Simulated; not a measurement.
# CaPd2As2 (I4/mmm): from the listed cell to zero pressure

Aim: the volume at which the pressure of CaPd2As2 (I4/mmm) vanishes.

Computed with an electronic-structure code (DFT PBE, scalar-relativistic, plane waves, PAW, unless a step's input says otherwise).

**Measured values to compare with.**

“Superconducting and Normal State Properties of APd2As2 (A = Ca, Sr, Ba) Single Crystals”, 2013, arxiv:1304.7148 reports, for a powder of CaPd2As2: lattice constant a 4.2824 ± 0.0002 Å.

How close the calculation comes is told below.

## 1. The structure to begin with

The structure is tetragonal, space group I4/mmm (No. 139). The conventional cell has a = 4.310 Å, b = 4.310 Å, c = 10.227 Å, α = 90.00°, β = 90.00°, γ = 90.00°. Ca (site symmetry 4/mmm) is surrounded by 8 As at 3.29 Å and 8 Pd at 3.34 Å. As (site symmetry 4mm) is surrounded by 1 As at 2.46 Å and 4 Pd at 2.53 Å and 4 Ca at 3.29 Å. Pd (site symmetry -4m2) has 4 As at 2.53 Å as nearest neighbours.

As a file:

```cif
data_structure
_symmetry_space_group_name_H-M 'I4/mmm'
_symmetry_Int_Tables_number 139
_cell_length_a 4.3098
_cell_length_b 4.3098
_cell_length_c 10.2267
_cell_angle_alpha 90.000
_cell_angle_beta 90.000
_cell_angle_gamma 90.000
_cell_volume 189.95
loop_
_atom_site_label
_atom_site_type_symbol
_atom_site_symmetry_multiplicity
_atom_site_Wyckoff_symbol
_atom_site_fract_x
_atom_site_fract_y
_atom_site_fract_z
_atom_site_occupancy
Ca1 Ca 2 a 0.00000 0.00000 0.00000 1
As1 As 4 e 0.00000 0.00000 0.37975 1
Pd1 Pd 4 d 0.00000 0.50000 0.25000 1
```

## 2. First run, at the start cell

Input file input.yaml:

```yaml
crystal:
  lattice:
    - [-2.1548951894, 2.1548951894, 5.1133625126]
    - [2.1548951894, -2.1548951894, 5.1133625126]
    - [2.1548951894, 2.1548951894, -5.1133625126]
  atoms:
    - { symbol: Ca, position: [0.0, 0.0, 0.0] }
    - { symbol: As, position: [0.37974732, 0.37974732, 0.0] }
    - { symbol: As, position: [0.62025268, 0.62025268, 0.0] }
    - { symbol: Pd, position: [0.75, 0.25, 0.5] }
    - { symbol: Pd, position: [0.25, 0.75, 0.5] }
basis:
  ecutwfc: 420
  ecutrho_ratio: 4
kpoints:
  mp_grid: { grid: [14, 14, 14] }
hamiltonian:
  xc: pbe
  pseudopotentials: { kind: paw, frozen_core: stored }
scf:
  occupations: { method: gaussian, width: 0.05 }
output:
  forces: true
  stress: true
  eigenvalues: true
relax:
  f_tol: 0.01
  max_steps: 60
  cell: { stress_tol: 0.04 }
```

On the command line:

```
dft run input.yaml --threads 1 --pin off --max-ram 2560MiB --backend cpu --events-out ev --progress --plain --runs-dir out
```

What it wrote, cut to the lines that bear on the results:

```text
Warning: RAYON_NUM_THREADS=1 ignored (pool sized by the plan → 1); use --threads N
[...]
Pseudopotentials: kind: paw
Pseudopotential: Ca, paw, valence charge 10, recommended cutoff 420 eV (normal), Ca.paw
Pseudopotential: As, paw, valence charge 15, recommended cutoff 420 eV (normal), As.paw
Pseudopotential: Pd, paw, valence charge 18, recommended cutoff 420 eV (normal), Pd.paw
Functional definition: PBE
[...]
Crystal: 5 atoms, lattice volume = 94.977 Å³
Basis set: ecut = 420 eV, 1857 PW (Γ), exchange–correlation on 80×80×80 points (8 copies of the dense FFT grid, shifted against one another)
Bands: 46, of which v1, the nominal top of the filled ones, is band 38 counted from 1 (37 counted from 0)
Symmetry: 16 space group operations
Space group: I4/mmm (ITA 139), of the structure as read, at distance tolerance 4.6e-5 Å
k-points: 244 of 2744
[...]
SCF iter   1: F=—  HF=-25478.492147 eV  |F-HF|=—  |Δ(HF+E_count)|=         —  Δρ=1.92e-3  dr2=4.27e-3  ethr=1.77e-3  ⟨swp⟩=6.7  Hψ=44804  notcnv=0  defer=51
[...]
relax step   1: F+E_penalty+E_count = -25478.49344239 eV  Δ(F+E_penalty+E_count) = +0.000e0 eV  max|allowed force component| = 2.312e-2 eV/Å  Δτ_max = 0.0000 Å  P = +2.080 GPa  Ω = 94.977 Å³  (8 SCF iters, dr2 threshold 1.00e-7 eV, accepted)
[...]
SCF converged after 6 iterations
Free energy (F): -25478.508071 eV
[...]
E sigma→0 (E₀):  -25478.506550 eV
Entropy (-TS):   -0.003042 eV (-0.608 meV/atom)
Fermi energy:    13.394028 eV
[...]
--- Forces (eV/Å), atoms counted from 1 ---
  atom   1  Ca     0.00000000     0.00000000     0.00000000
  atom   2  As     0.00000000     0.00000000    -0.00083390
  atom   3  As    -0.00000000     0.00000000     0.00083390
  atom   4  Pd    -0.00000000    -0.00000000     0.00000000
  atom   5  Pd    -0.00000000     0.00000000     0.00000000
[...]
--- Stress (GPa, compression-positive) ---
        0.012667       0.000000      -0.000000
        0.000000       0.012667       0.000000
        0.000000       0.000000      -0.014254
  P = ⅓ Tr σ = 0.0037 GPa (0.037 kbar)
--- Band table (eV; the first three rows and the last of 244) ---
[...]
--- Relaxed structure (4 steps of the walk, 4 accepted, 1 SCFs on fresh bases) ---
  F+E_penalty+E_count = -25478.50807091 eV   max|allowed force component| = 8.339e-4 eV/Å   (the final SCF, on the basis selected at the relaxed cell)
  cell:  # Å, volume = 97.2027 Å³
    - [-2.177450145581093, 2.177450145581093, 5.125331204495398]
    - [2.177450145581093, -2.177450145581093, 5.125331204495398]
    - [2.177450145581093, 2.177450145581093, -5.125331204495398]
  atoms:
    - { symbol: Ca, position: [-7.633192075332021e-20, -7.633192075332009e-20, 1.159077438621339e-34] }
    - { symbol: As, position: [0.3784473995847494, 0.3784473995847494, -1.3575891186518895e-35] }
    - { symbol: As, position: [0.6215526004152505, 0.6215526004152505, -3.9290024769797267e-35] }
    - { symbol: Pd, position: [0.7500000000000001, 0.24999999999999994, 0.5000000000000001] }
    - { symbol: Pd, position: [0.24999999999999994, 0.7500000000000001, 0.5000000000000001] }
```

Run time: 9.4 min. Hardware: 1 thread of Intel Xeon at 2.50GHz (Skylake/Cascade Lake), shared host; peak memory 0.98 GiB.

How the relaxation went:

```csv
step,energy from step 1 (meV/atom),largest force component (eV/Å),pressure (GPa),volume (Å³/atom)
1,0.0,0.023,2.08,18.995
2,-2.7,0.083,-0.28,19.483
3,-2.8,0.027,-0.04,19.442
4,-2.8,0.001,0.01,19.441
5,-2.9,0.001,0.00,19.441
```

Step 1 is the start. Step 5 repeats the geometry before it on a plane-wave basis chosen anew for the final cell, which shifts the energy by -0.1 meV/atom.

Result: volume 19.441 Å³/atom, pressure 0.00 GPa, metallic.

## 3. Outcome

| quantity | value |
| --- | --- |
| volume | 19.441 Å³/atom |
| pressure | 0.00 GPa |
| conventional cell | a = 4.355 Å, b = 4.355 Å, c = 10.251 Å, α = 90.00°, β = 90.00°, γ = 90.00° |
| gap on the mesh | none (metal) |

In words: The volume went from 19.00 to 19.44 Å³/atom (+2.3 %), where 0.00 GPa is left. A measured lattice constant a of CaPd2As2 is 4.2824 Å (powder; “Superconducting and Normal State Properties of APd2As2 (A = Ca, Sr, Ba) Single Crystals”, 2013, arxiv:1304.7148); the calculated 4.355 Å misses it by +1.7 %. The calculation has no thermal expansion or zero-point motion.
